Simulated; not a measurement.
# LaTi2P3: what a guessed cell relaxes into, part 2 of 2

The task: take a trial cell of LaTi2P3 to zero force and stress.

DFT PBE, scalar-relativistic, plane waves, PAW. The steps go on from the part before.

### 4 Another rough relaxation

The end of the coarse run is made exact in the group found at a tolerance of 0.06 Å and reduced to its primitive cell.

input.yaml reads:

```yaml
crystal:
  lattice:
    - [6.2146329944, 0.0, 0.0]
    - [-3.1073164972, 5.3820300484, 0.0]
    - [0.0, 0.0, 3.4088037283]
  atoms:
    - { symbol: La, position: [0.0, 0.0, 0.0] }
    - { symbol: Ti, position: [0.6666666667, 0.3333333333, 0.0] }
    - { symbol: Ti, position: [0.3333333333, 0.6666666667, 0.0] }
    - { symbol: P, position: [0.0, 0.5, 0.5] }
    - { symbol: P, position: [0.5, 0.5, 0.5] }
    - { symbol: P, position: [0.5, 0.0, 0.5] }
basis:
  ecutwfc: 420
kpoints:
  mp_grid: { grid: [3, 3, 6] }
hamiltonian:
  xc: pbe
scf:
  occupations: { method: gaussian, width: 0.1 }
  lower_state_search: "off"
output:
  forces: true
  stress: true
  eigenvalues: true
relax:
  adjacent_minimum: "off"
  f_tol: 0.04
  max_steps: 70
  cell: { stress_tol: 0.4 }
```

On the command line:

```
> dft run input.yaml --threads 1 --pin off --max-ram 2048MiB --backend cpu --events-out ev --progress --plain --runs-dir out
```

The log of the run (excerpt; [...] marks lines left out):

```text
[...]
relax step   3: F+E_penalty+E_count = -13521.31804074 eV  Δ(F+E_penalty+E_count) = +2.583e-6 eV  max|allowed force component| = 1.850e-17 eV/Å  Δτ_max = 0.0000 Å  P = -0.069 GPa  Ω = 113.530 Å³  stress off target by 1.25e-1 GPa  SCF on the basis re-selected at this cell (its energy is not [...]
SCF converged after 6 iterations
Free energy (F): -13521.318041 eV
[...]
E sigma→0 (E₀):  -13521.301265 eV
Entropy (-TS):   -0.033552 eV (-5.592 meV/atom)
Fermi energy:    12.159499 eV
[...]
--- Forces (eV/Å), atoms counted from 1 ---
  atom   1  La    -0.00000000     0.00000000     0.00000000
  atom   2  Ti     0.00000000     0.00000000    -0.00000000
  atom   3  Ti    -0.00000000    -0.00000000     0.00000000
  atom   4  P     -0.00000000     0.00000000     0.00000000
  atom   5  P     -0.00000000     0.00000000     0.00000000
[...]
  P = ⅓ Tr σ = -0.0692 GPa (-0.692 kbar)
--- Band table (eV; the first three rows and the last of 12) ---
[...]
--- Relaxed structure (2 steps of the walk, 2 accepted, 1 SCFs on fresh bases) ---
  F+E_penalty+E_count = -13521.31804074 eV   max|allowed force component| = 1.850e-17 eV/Å   (the final SCF, on the basis selected at the relaxed cell)
  cell:  # Å, volume = 113.5297 Å³
    - [6.164229580564879, 4.936639730690763e-34, 0.0]
    - [-3.0821147902824393, 5.3383794115286785, -7.125425693516281e-35]
    - [0.0, -4.5130141324875237e-35, 3.4500181593775077]
  atoms:
    - { symbol: La, position: [5.211352267005829e-35, -1.1182641163493265e-36, -1.7263493032255083e-35] }
    - { symbol: Ti, position: [0.6666666666666667, 0.3333333333333333, 2.0402309947210557e-35] }
    - { symbol: Ti, position: [0.3333333333333333, 0.6666666666666667, -1.7263493032255077e-35] }
    - { symbol: P, position: [2.113475731390172e-36, 0.5, 0.5] }
    - { symbol: P, position: [0.5, 0.5, 0.5] }
    - { symbol: P, position: [0.5, -1.1182641163493322e-36, 0.5] }
```

Run time: 9.1 s. Hardware: 1 thread of Arm Neoverse V2, shared host; peak memory 0.4 GiB.

### 5 Spin check on a coarse mesh

input.yaml reads:

```yaml
crystal:
  lattice:
    - [6.1642295806, 0.0, 0.0]
    - [-3.0821147903, 5.3383794115, 0.0]
    - [0.0, 0.0, 3.4500181594]
  atoms:
    - { symbol: La, position: [0.0, 0.0, 0.0] }
    - { symbol: Ti, position: [0.6666666667, 0.3333333333, 0.0], spin: 1.0 }
    - { symbol: Ti, position: [0.3333333333, 0.6666666667, 0.0], spin: 1.0 }
    - { symbol: P, position: [0.0, 0.5, 0.5] }
    - { symbol: P, position: [0.5, 0.5, 0.5] }
    - { symbol: P, position: [0.5, 0.0, 0.5] }
basis:
  ecutwfc: 420
kpoints:
  mp_grid: { grid: [3, 3, 6] }
hamiltonian:
  xc: pbe
scf:
  occupations: { method: gaussian, width: 0.1 }
  lower_state_search: "off"
output:
  forces: true
  stress: true
  eigenvalues: true
  populations: true
magnetization:
  spin_polarized: true
```

On the command line:

```
> dft run input.yaml --threads 1 --pin off --max-ram 2048MiB --backend cpu --events-out ev --progress --plain --runs-dir out
```

The log of the run (excerpt; [...] marks lines left out):

```text
[...]
SCF converged after 16 iterations
Magnetization: 0.3397 μB (25.1699 up, 24.8301 down)
Absolute magnetization: 0.3688 μB (∫|ρ↑−ρ↓|, with the PAW one-centre terms)
Spin contamination: 0.0314 ħ² per cell (⟨S²⟩ above its minimum at these occupations)
Per-site moments (μB) at R_I (Å): [(0.18534413627920457, 1.4231324907525), (0.019289695606083294, 1.0223122842430543), (0.0192896956060833, 1.0223122842430545), (-0.003756301544832715, 1.0223122842430543), (-0.003756301544832752, 1.0223122842430548), (-0.0037563015448328495, 1.0223122842430545)]
Free energy (F): -13521.334031 eV
[...]
E sigma→0 (E₀):  -13521.323315 eV
Entropy (-TS):   -0.021432 eV (-3.572 meV/atom)
Fermi energy:    12.124566 eV
[...]
--- Forces (eV/Å), atoms counted from 1 ---
  atom   1  La     0.00000000     0.00000000     0.00000000
  atom   2  Ti    -0.00000000     0.00000000     0.00000000
  atom   3  Ti    -0.00000000    -0.00000000     0.00000000
  atom   4  P     -0.00000000    -0.00000000     0.00000000
  atom   5  P      0.00000000     0.00000000     0.00000000
  atom   6  P     -0.00000000    -0.00000000     0.00000000
[...]
--- Stress (GPa, compression-positive) ---
        0.172195       0.000000       0.000000
       -0.000000       0.172195       0.000000
        0.000000       0.000000      -0.055840
  P = ⅓ Tr σ = 0.0962 GPa (0.962 kbar)
--- Band table (eV; the first three rows and the last of 24) ---
[...]
--- Löwdin populations: 6 sites ---
  site symbol       q [e]    m [muB]
     0     La     10.8443     0.3024
     1     Ti     11.5096     0.0263
     2     Ti     11.5096     0.0263
     3      P      5.2722    -0.0067
     4      P      5.2722    -0.0067
     5      P      5.2722    -0.0067
  spilling = 0.006399 (of n_electrons = 50.000000)
```

It took 10 s on 1 thread of Arm Neoverse V2, shared host; peak memory 0.43 GiB.

By site:

| atom | moment in the atom's sphere (μB) | Löwdin electrons |
| --- | --- | --- |
| La1 | 0.19 | 10.84 |
| Ti2 | 0.02 | 11.51 |
| Ti3 | 0.02 | 11.51 |
| P4 | 0.00 | 5.27 |
| P5 | 0.00 | 5.27 |
| P6 | 0.00 | 5.27 |

The Löwdin counts miss 0.32 of the 50 electrons, which the atomic orbitals do not span, so they are no charges.

The same cell is solved with trial moments on Ti. The largest site moment that stays is 0.19 μB and the cell's total 0.34 μB. The workflow keeps spin only above 0.25 μB on a site, so the next run goes without spin, although a moment survived, so a magnetic state may lie a little lower.

### 6 Full relaxation

The end of the coarse run is made exact in the group found at a tolerance of 0.06 Å and reduced to its primitive cell.

input.yaml reads:

```yaml
crystal:
  lattice:
    - [6.1642295806, 0.0, 0.0]
    - [-3.0821147903, 5.3383794115, 0.0]
    - [0.0, 0.0, 3.4500181594]
  atoms:
    - { symbol: La, position: [0.0, 0.0, 0.0] }
    - { symbol: Ti, position: [0.6666666667, 0.3333333333, 0.0] }
    - { symbol: Ti, position: [0.3333333333, 0.6666666667, 0.0] }
    - { symbol: P, position: [0.0, 0.5, 0.5] }
    - { symbol: P, position: [0.5, 0.5, 0.5] }
    - { symbol: P, position: [0.5, 0.0, 0.5] }
basis:
  ecutwfc: 420
kpoints:
  mp_grid: { grid: [6, 6, 12] }
hamiltonian:
  xc: pbe
scf:
  occupations: { method: gaussian, width: 0.1 }
output:
  forces: true
  stress: true
  eigenvalues: true
relax:
  adjacent_minimum: "off"
  f_tol: 0.01
  max_steps: 80
  cell: { stress_tol: 0.05 }
```

On the command line:

```
> dft run input.yaml --threads 1 --pin off --max-ram 2048MiB --backend cpu --events-out ev --progress --plain --runs-dir out
```

The log of the run (excerpt; [...] marks lines left out):

```text
Warning: RAYON_NUM_THREADS=1 ignored (pool sized by the plan → 1); use --threads N
[...]
[... 5 set-up lines as earlier in the session ...]
[...]
Crystal: 6 atoms, lattice volume = 113.530 Å³
Basis set: ecut = 420 eV, 2237 PW (Γ), exchange–correlation on 90×90×48 points (8 copies of the dense FFT grid, shifted against one another)
Bands: 31, of which v1, the nominal top of the filled ones, is band 25 counted from 1 (24 counted from 0)
[... 1 set-up line as earlier in the session ...]
Space group: P6/mmm (ITA 191), of the structure as read, at distance tolerance 4.8e-5 Å
k-points: 49 of 432
[...]
--- Stress (GPa, compression-positive) ---
        0.031983      -0.000000       0.000000
       -0.000000       0.031983       0.000000
        0.000000       0.000000       0.027945
  P = ⅓ Tr σ = 0.0306 GPa (0.306 kbar)
--- Band table (eV; the first three rows and the last of 49) ---
[...]
--- Relaxed structure (2 steps of the walk, 2 accepted, 1 SCFs on fresh bases) ---
  F+E_penalty+E_count = -13521.37565805 eV   max|allowed force component| = 1.465e-17 eV/Å   (the final SCF, on the basis selected at the relaxed cell)
  cell:  # Å, volume = 113.3892 Å³
    - [6.17578887790167, 0.0, 0.0]
    - [-3.087894438950835, 5.348390056672239, 0.0]
    - [0.0, 0.0, 3.4328600501182347]
  atoms:
    - { symbol: La, position: [7.71262486693515e-36, 5.010701739858946e-36, 0.0] }
    - { symbol: Ti, position: [0.6666666666666667, 0.33333333333333337, 0.0] }
    - { symbol: Ti, position: [0.3333333333333333, 0.6666666666666667, 0.0] }
    - { symbol: P, position: [0.0, 0.5, 0.5] }
    - { symbol: P, position: [0.5, 0.5, 0.5] }
    - { symbol: P, position: [0.5, -7.014982435802522e-36, 0.5] }
```

Wall time 35 s (1 thread of Arm Neoverse V2, shared host); peak memory 0.48 GiB.

The steps of the relaxation:

| step | E - E(step 1) (eV/cell) | largest force component (eV/Å) | pressure (GPa) | volume (Å³) |
| --- | --- | --- | --- | --- |
| 1 | 0.0000 | 0.0000 | -0.31 | 113.53 |
| 2 | -0.0013 | 0.0000 | 0.03 | 113.39 |
| 3 | -0.0013 | 0.0000 | 0.03 | 113.39 |

Step 1 is the start. Step 3 repeats the geometry before it on a plane-wave basis chosen anew for that cell, so its energy need not be comparable with the rows above.

|  | before | after | change |
| --- | --- | --- | --- |
| a (Å) | 6.164 | 6.176 | +0.2 % |
| b (Å) | 6.164 | 6.176 | +0.2 % |
| c (Å) | 3.450 | 3.433 | -0.5 % |
| volume (Å³/atom) | 18.92 | 18.90 | -0.1 % |
| shortest distance (Å) | 2.478 | 2.475 | -0.1 % |
| space group (0.01 Å) | P6/mmm | P6/mmm | same |

Forces and stress were held to the start's 24 operations: a distortion of lower symmetry was not tested.

### 7 Changing settings: xc pbesol, occupations.method tetrahedron_uncorrected, ecutwfc left out, width left out

input.yaml reads:

```yaml
crystal:
  lattice:
    - [6.1757888779, 0.0, 0.0]
    - [-3.087894439, 5.3483900567, 0.0]
    - [0.0, 0.0, 3.4328600501]
  atoms:
    - { symbol: La, position: [0.0, 0.0, 0.0] }
    - { symbol: Ti, position: [0.6666666667, 0.3333333333, 0.0] }
    - { symbol: Ti, position: [0.3333333333, 0.6666666667, 0.0] }
    - { symbol: P, position: [0.0, 0.5, 0.5] }
    - { symbol: P, position: [0.5, 0.5, 0.5] }
    - { symbol: P, position: [0.5, 0.0, 0.5] }
kpoints:
  mp_grid: { grid: [6, 6, 12] }
hamiltonian:
  xc: pbesol
scf:
  occupations: { method: tetrahedron_uncorrected }
output:
  forces: true
  eigenvalues: true
  stress: true
```

On the command line:

```
> dft run input.yaml --threads 1 --pin off --max-ram 2048MiB --backend cpu --events-out ev --progress --plain --runs-dir out
```

The log of the run (excerpt; [...] marks lines left out):

```text
Warning: RAYON_NUM_THREADS=1 ignored (pool sized by the plan → 1); use --threads N
[...]
[... 4 set-up lines as earlier in the session ...]
Functional definition: PBEsol
[...]
Crystal: 6 atoms, lattice volume = 113.389 Å³
Basis set: ecut = 420 eV, 2237 PW (Γ), exchange–correlation on 90×90×48 points (8 copies of the dense FFT grid, shifted against one another)
Bands: 31, of which v1, the nominal top of the filled ones, is band 25 counted from 1 (24 counted from 0)
[... 2 set-up lines as earlier in the session ...]
k-points: 49 of 432
[...]
SCF iter   7: F=-13334.313055 eV  HF=-13334.313055 eV  |F-HF|=1.15e-8  |Δ(HF+E_count)|=   1.37e-8  Δρ=4.46e-6  dr2=3.10e-8  ethr=2.00e-10  ⟨swp⟩=7.4  Hψ=6956  notcnv=0
[...]
SCF converged after 7 iterations
Free energy (F): -13334.313055 eV
[...]
E sigma→0 (E₀):  -13334.313055 eV
Entropy (-TS):   -0.000860 eV (-0.143 meV/atom)
Fermi energy:    12.024460 eV
[...]
--- Forces (eV/Å), atoms counted from 1 ---
  atom   1  La     0.00000000    -0.00000000     0.00000000
  atom   2  Ti     0.00000000    -0.00000000     0.00000000
  atom   3  Ti     0.00000000     0.00000000     0.00000000
  atom   4  P      0.00000000     0.00000000     0.00000000
  atom   5  P      0.00000000     0.00000000     0.00000000
  atom   6  P      0.00000000     0.00000000     0.00000000
[...]
--- Stress (GPa, compression-positive) ---
       -3.798482      -0.000000      -0.000000
       -0.000000      -3.798482       0.000000
       -0.000000       0.000000      -3.795031
  P = ⅓ Tr σ = -3.7973 GPa (-37.973 kbar)
--- Band table (eV; the first three rows and the last of 49) ---
[...]
```

Wall time 9.7 s (1 thread of Arm Neoverse V2, shared host); peak memory 0.46 GiB.

| run | ending | energy change | pressure (GPa) | gap (eV) | force (eV/Å) | cycles | time |
| --- | --- | --- | --- | --- | --- | --- | --- |
| step 6 | converged | - | 0.0 | 0.00 | 0.00 | - | 35 s |
| variant | converged | not comparable | -3.8 | 0.00 | 0.00 | 7 | 9.7 s |

A change of functional puts the total energy on another scale; the pressure goes from 0.0 to -3.8 GPa. The smearing changed too.

### 8 What came out

This closing draws on all 2 parts. Changes of volume or cell count from the first structure of part 1.

| quantity | value |
| --- | --- |
| symmetry at the end (tolerance 0.05 Å) | space group P6/mmm (No. 191) |
| conventional cell | a = 6.176 Å, b = 6.176 Å, c = 3.433 Å, α = 90.00°, β = 90.00°, γ = 120.00° |
| volume | 18.90 Å³/atom |
| energy over the elements, black P | -0.82 eV/atom |
| gap on the mesh | none (metal) |

**Reading.** The space group P6/mmm (No. 191) is kept, and the volume per atom shrinks by 3.8 % from the first guess. A negative formation energy is needed for stability but isn't enough; other structures and compounds were not set against it here. No finished test with a distortion of lower symmetry is shown, so the end may be a saddle point. The runs treat La without spin-orbit coupling. Other magnetic orders were not searched.
